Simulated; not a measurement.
# AlSi3H9: a spread of methods and bases

Aim: run AlSi3H9 under a spread of inputs, and see what each costs and gives.

Method: the settings change from run to run; program: unnamed code, Gaussian basis.

## 1. The relaxed structure

An earlier PBE0-D4 in a triple-zeta def2 set relaxation fixed the geometry.

SMILES `[SiH3][Al]([SiH3])[SiH3]`, 13 atoms, charge 0, spin multiplicity 1.

Atoms are counted from 1 here; the program's logs count them from 0.

Bond lengths: Si1–Al2 2.459 Å, Si1–H5 1.490 Å, Si1–H6 1.492 Å, Si1–H7 1.492 Å, Al2–Si3 2.460 Å, Al2–Si4 2.458 Å, Si3–H8 1.490 Å, Si3–H9 1.492 Å, Si3–H10 1.493 Å, Si4–H11 1.493 Å, Si4–H12 1.493 Å, Si4–H13 1.490 Å. Angles: Al2–Si1–H5 113.7°, Al2–Si1–H6 110.3°, Al2–Si1–H7 110.3°, H5–Si1–H6 107.6°, H5–Si1–H7 107.6°, H6–Si1–H7 107.0°, Si1–Al2–Si3 117.6°, Si1–Al2–Si4 122.8°, Si3–Al2–Si4 119.6°, Al2–Si3–H8 113.7°, Al2–Si3–H9 110.5°, Al2–Si3–H10 110.3°, H8–Si3–H9 107.6°, H8–Si3–H10 107.5°, H9–Si3–H10 107.0°, Al2–Si4–H11 110.1°, Al2–Si4–H12 110.1°, Al2–Si4–H13 114.0° and more.

## 2. B3LYP/aug-cc-pVDZ

Options: atoms shaken by 0.03 Å.

Input file in.yaml:

```yaml
crystal:
  periodic: [false, false, false]
  atoms:
    - {symbol: Si, position_ang: [-0.711609, 2.053750, -1.108687]}
    - {symbol: Al, position_ang: [-0.022787, -0.037893, -0.032216]}
    - {symbol: Si, position_ang: [1.684600, 0.149955, 1.713495]}
    - {symbol: Si, position_ang: [-0.981524, -2.195292, -0.590960]}
    - {symbol: H, position_ang: [-1.776452, 1.915367, -2.180756]}
    - {symbol: H, position_ang: [-1.251814, 3.036676, -0.043308]}
    - {symbol: H, position_ang: [0.448451, 2.741121, -1.803487]}
    - {symbol: H, position_ang: [2.142663, -1.164706, 2.287945]}
    - {symbol: H, position_ang: [2.899979, 0.723818, 1.184564]}
    - {symbol: H, position_ang: [1.299325, 0.930257, 2.774471]}
    - {symbol: H, position_ang: [0.044947, -3.155211, -1.114678]}
    - {symbol: H, position_ang: [-1.625052, -2.853491, 0.618419]}
    - {symbol: H, position_ang: [-2.064503, -2.134084, -1.709414]}
basis:
  gaussian: {orbitals: aug-cc-pVDZ}
hamiltonian: {xc: {name: B3LYP}}
```

On the command line:

```
$ dft run in.yaml --threads 4 --pin off --events-out ev --progress --plain --max-ram 10444MiB
```

Output:

```text
Functional definition: B3LYP
  name "B3LYP"
  cite "Stephens, Devlin, Chabalowski & Frisch, J. Phys. Chem. 98, 11623 (1994) doi:10.1021/j100096a001"
  cite "Becke, Phys. Rev. A 38, 3098 (1988) doi:10.1103/PhysRevA.38.3098"
  cite "Lee, Yang & Parr, Phys. Rev. B 37, 785 (1988) doi:10.1103/PhysRevB.37.785"
  cite "Vosko, Wilk & Nusair, Can. J. Phys. 58, 1200 (1980) doi:10.1139/p80-159"
  parameter a0 = 0.2
  parameter ax = 0.72
  parameter ac = 0.81
  exchange = (1 - a0 - ax)*slater_x + ax*b88_x + a0*exact_x
  correlation = (1 - ac)*vwn_rpa_c + ac*lyp_c
1942 factors; their error is unknown
mean field evaluation 1: about -30375.6308 eV, gradient 2.2e1 eV
mean field evaluation 2: about -30376.8455 eV, gradient 1.4e1 eV
mean field evaluation 4: about -30377.6595 eV, gradient 7.4e-1 eV
mean field evaluation 8: about -30377.7872 eV, gradient 6.3e-3 eV
mean field -30377.78718006 eV, -1116.3630880636 hartree, gradient 2.9e-5 eV, S^2 0.000000; 0 other end points of the search recorded, 0 dependent functions left out
reference -30377.78765165 eV, -1116.3631053939 hartree; 32, 32 occupied and 157, 157 virtual orbitals, 1942 factors
Total energy: -30377.78765165 eV, -1116.3631053939 hartree
```

Run time: 3.1 s. Hardware: 4 threads of Arm Neoverse V2, shared host; peak memory 0.54 GiB.

## 3. RPA/x2c-TZVPPall

This run has atoms shaken by 0.03 Å, relativity set to scalar, high accuracy.

Input file in.yaml:

```yaml
crystal:
  periodic: [false, false, false]
  atoms:
    - {symbol: Si, position_ang: [-0.670605, 2.022732, -1.139820]}
    - {symbol: Al, position_ang: [0.003451, -0.013920, -0.096185]}
    - {symbol: Si, position_ang: [1.642632, 0.095884, 1.729768]}
    - {symbol: Si, position_ang: [-1.052265, -2.178641, -0.672397]}
    - {symbol: H, position_ang: [-1.751491, 1.900181, -2.154909]}
    - {symbol: H, position_ang: [-1.258949, 3.034926, -0.062503]}
    - {symbol: H, position_ang: [0.484772, 2.753150, -1.720492]}
    - {symbol: H, position_ang: [2.060647, -1.190273, 2.287585]}
    - {symbol: H, position_ang: [2.960422, 0.706051, 1.119756]}
    - {symbol: H, position_ang: [1.276243, 0.941130, 2.833551]}
    - {symbol: H, position_ang: [0.039108, -3.095037, -1.099824]}
    - {symbol: H, position_ang: [-1.661080, -2.824708, 0.591378]}
    - {symbol: H, position_ang: [-2.090437, -2.093081, -1.696587]}
basis:
  gaussian: {orbitals: x2c-TZVPPall}
hamiltonian: {xc: {name: HF}, pseudopotentials: {relativity: scalar}}
correlation: {method: rpa}
accuracy: high
```

The command is unchanged.

Output:

```text
Functional definition: HF
  name "HF"
  cite "Fock, Z. Phys. 61, 126 (1930) doi:10.1007/BF01340294"
  parent pbe
  exchange = exact_x
  correlation = 0
5108 factors; integrals over basis functions are off by at most 2.8e-8 eV
mean field evaluation 1: about -30370.7981 eV, gradient 1.8e1 eV
mean field evaluation 2: about -30371.0033 eV, gradient 1.8e1 eV
mean field evaluation 4: about -30373.3621 eV, gradient 1.9e0 eV
mean field evaluation 8: about -30373.3758 eV, gradient 7.9e-2 eV
mean field evaluation 16: about -30373.3758 eV, gradient 1.7e-8 eV
mean field -30373.37581056 eV, -1116.2009732244 hartree, gradient 2.7e-8 eV, S^2 0.000000; 0 other end points of the search recorded, 0 dependent functions left out
20 core orbitals not correlated: weight in the atoms' cores, before any rotation towards them, 1.000 or more for the frozen orbitals, at most 0.000 for the correlated occupied ones
reference -30373.37581056 eV, -1116.2009732244 hartree; 12, 12 occupied and 262, 262 virtual orbitals, 5108 factors
Total energy: -30391.14964224 eV, -1116.8541494912 hartree
Relativity: scalar
```

It took 29 s on 4 threads of Arm Neoverse V2, shared host; peak memory 2.7 GiB.

## 4. wB97X/def2-mTZVPP

Options: the search for lower states set to light.

Input file in.yaml:

```yaml
crystal:
  periodic: [false, false, false]
  atoms:
    - {symbol: Si, position_ang: [-0.719992, 2.076316, -1.109201]}
    - {symbol: Al, position_ang: [-0.033057, -0.025777, -0.033155]}
    - {symbol: Si, position_ang: [1.705417, 0.097625, 1.703220]}
    - {symbol: Si, position_ang: [-1.010434, -2.203548, -0.619669]}
    - {symbol: H, position_ang: [-1.771008, 1.901401, -2.150710]}
    - {symbol: H, position_ang: [-1.248531, 3.029950, -0.090007]}
    - {symbol: H, position_ang: [0.452407, 2.734975, -1.756467]}
    - {symbol: H, position_ang: [2.069589, -1.226384, 2.281841]}
    - {symbol: H, position_ang: [2.951462, 0.706365, 1.151693]}
    - {symbol: H, position_ang: [1.253787, 0.970609, 2.826492]}
    - {symbol: H, position_ang: [0.056433, -3.136022, -1.088636]}
    - {symbol: H, position_ang: [-1.635762, -2.826572, 0.583873]}
    - {symbol: H, position_ang: [-2.050109, -2.133539, -1.684471]}
basis:
  gaussian: {orbitals: def2-mTZVPP}
hamiltonian: {xc: {name: wB97X}}
scf: {lower_state_search: light}
output: {forces: true}
```

Same command.

Output, cut to the lines that bear on the results:

```text
Functional definition: wB97X
  name "wB97X"
  cite "Chai & Head-Gordon, J. Chem. Phys. 128, 084106 (2008) doi:10.1063/1.2834918"
  cite "Becke, J. Chem. Phys. 107, 8554 (1997) doi:10.1063/1.475007"
[...]
  # The coefficients of nought are those of the uniform gas.
[...]
      + exact_x_lr(omega)
[...]
      + integral(e_c_pw_opposite_spin*poly(b97_u_opposite, 1, cos1, cos2, cos3, cos4))
1393 factors; integrals over basis functions are off by at most 7.9e-4 eV
476 factors; integrals over basis functions are off by at most 3.2e-6 eV
[...]
mean field -30375.80175858 eV, -1116.2901251699 hartree, gradient 3.3e-5 eV, S^2 0.000000; 0 other end points of the search recorded, 0 dependent functions left out
[...]
reference -30375.80170507 eV, -1116.2901232033 hartree; 32, 32 occupied and 116, 116 virtual orbitals, 1393 factors
Total energy: -30375.80170507 eV, -1116.2901232033 hartree
[...]
Atom 3 at    -1.010434    -2.203548    -0.619669 Å, force    -0.014261    -0.068482    -0.001704 eV/Å
Atom 4 at    -1.771008     1.901401    -2.150710 Å, force     0.063475     0.010153     0.062889 eV/Å
Atom 5 at    -1.248531     3.029950    -0.090007 Å, force     0.028833    -0.054206    -0.067282 eV/Å
Atom 6 at     0.452407     2.734975    -1.756467 Å, force    -0.075641    -0.036166     0.035218 eV/Å
Atom 7 at     2.069589    -1.226384     2.281841 Å, force    -0.022870     0.077126    -0.035426 eV/Å
Atom 8 at     2.951462     0.706365     1.151693 Å, force    -0.072253    -0.039808     0.038642 eV/Å
Atom 9 at     1.253787     0.970609     2.826492 Å, force     0.032490    -0.056168    -0.064088 eV/Å
Atom 10 at     0.056433    -3.136022    -1.088636 Å, force    -0.071110     0.052451     0.024581 eV/Å
Atom 11 at    -1.635762    -2.826572     0.583873 Å, force     0.033447     0.033352    -0.078722 eV/Å
Atom 12 at    -2.050109    -2.133539    -1.684471 Å, force     0.063225    -0.003901     0.064713 eV/Å
Dipole moment:    -0.020402    -0.013296    -0.020455 e Å
```

Run time: 4.5 s. Hardware: 4 threads of Arm Neoverse V2, shared host; peak memory 0.52 GiB.

Largest force 0.092 eV/Å, dipole 0.15 D.

## 5. wB97X/cc-pVDZ

This run has atoms shaken by 0.03 Å.

Input file in.yaml:

```yaml
crystal:
  periodic: [false, false, false]
  atoms:
    - {symbol: Si, position_ang: [-0.729211, 2.078414, -1.112158]}
    - {symbol: Al, position_ang: [0.028867, -0.010457, -0.067492]}
    - {symbol: Si, position_ang: [1.738369, 0.018770, 1.654891]}
    - {symbol: Si, position_ang: [-0.968838, -2.181727, -0.576025]}
    - {symbol: H, position_ang: [-1.772967, 1.893182, -2.184438]}
    - {symbol: H, position_ang: [-1.251185, 3.061120, -0.065375]}
    - {symbol: H, position_ang: [0.466545, 2.724992, -1.738577]}
    - {symbol: H, position_ang: [2.068335, -1.222758, 2.271634]}
    - {symbol: H, position_ang: [2.979540, 0.671512, 1.170392]}
    - {symbol: H, position_ang: [1.189736, 0.972579, 2.876075]}
    - {symbol: H, position_ang: [0.026759, -3.077896, -1.118388]}
    - {symbol: H, position_ang: [-1.645901, -2.798361, 0.598223]}
    - {symbol: H, position_ang: [-2.031797, -2.128404, -1.739277]}
basis:
  gaussian: {orbitals: cc-pVDZ}
hamiltonian: {xc: {name: wB97X}}
output: {forces: true}
```

Launched as before.

Output, cut to the lines that bear on the results:

```text
Functional definition: wB97X
  name "wB97X"
  cite "Chai & Head-Gordon, J. Chem. Phys. 128, 084106 (2008) doi:10.1063/1.2834918"
  cite "Becke, J. Chem. Phys. 107, 8554 (1997) doi:10.1063/1.475007"
[...]
  # The coefficients of nought are those of the uniform gas.
[...]
      + exact_x_lr(omega)
[...]
      + integral(e_c_pw_opposite_spin*poly(b97_u_opposite, 1, cos1, cos2, cos3, cos4))
1115 factors; integrals over basis functions are off by at most 1.1e-3 eV
434 factors; integrals over basis functions are off by at most 1.0e-5 eV
[...]
mean field -30374.63721752 eV, -1116.2473290754 hartree, gradient 3.6e-5 eV, S^2 0.000000; 0 other end points of the search recorded, 0 dependent functions left out
[...]
reference -30374.63717346 eV, -1116.2473274561 hartree; 32, 32 occupied and 85, 85 virtual orbitals, 1115 factors
Total energy: -30374.63717346 eV, -1116.2473274561 hartree
[...]
Atom 3 at    -0.968838    -2.181727    -0.576025 Å, force    -1.552759     0.669332    -1.014510 eV/Å
Atom 4 at    -1.772967     1.893182    -2.184438 Å, force     0.095619     0.022722     0.159503 eV/Å
Atom 5 at    -1.251185     3.061120    -0.065375 Å, force     0.101092    -0.319141    -0.319238 eV/Å
Atom 6 at     0.466545     2.724992    -1.738577 Å, force     0.039124     0.090497    -0.087666 eV/Å
Atom 7 at     2.068335    -1.222758     2.271634 Å, force     0.345014    -1.365693     0.538421 eV/Å
Atom 8 at     2.979540     0.671512     1.170392 Å, force     0.299657     0.102375    -0.076252 eV/Å
Atom 9 at     1.189736     0.972579     2.876075 Å, force     0.571889    -1.008740    -1.352630 eV/Å
Atom 10 at     0.026759    -3.077896    -1.118388 Å, force     0.854293    -0.768750    -0.183690 eV/Å
Atom 11 at    -1.645901    -2.798361     0.598223 Å, force     0.003775    -0.118884     0.183538 eV/Å
Atom 12 at    -2.031797    -2.128404    -1.739277 Å, force     0.641491     0.081613     0.892996 eV/Å
Dipole moment:     0.051783    -0.027037    -0.043266 e Å
```

It took 4.3 s on 4 threads of Arm Neoverse V2, shared host; peak memory 0.52 GiB.

Largest force 2.803 eV/Å, dipole 0.35 D.

[end of part 1 of 2]
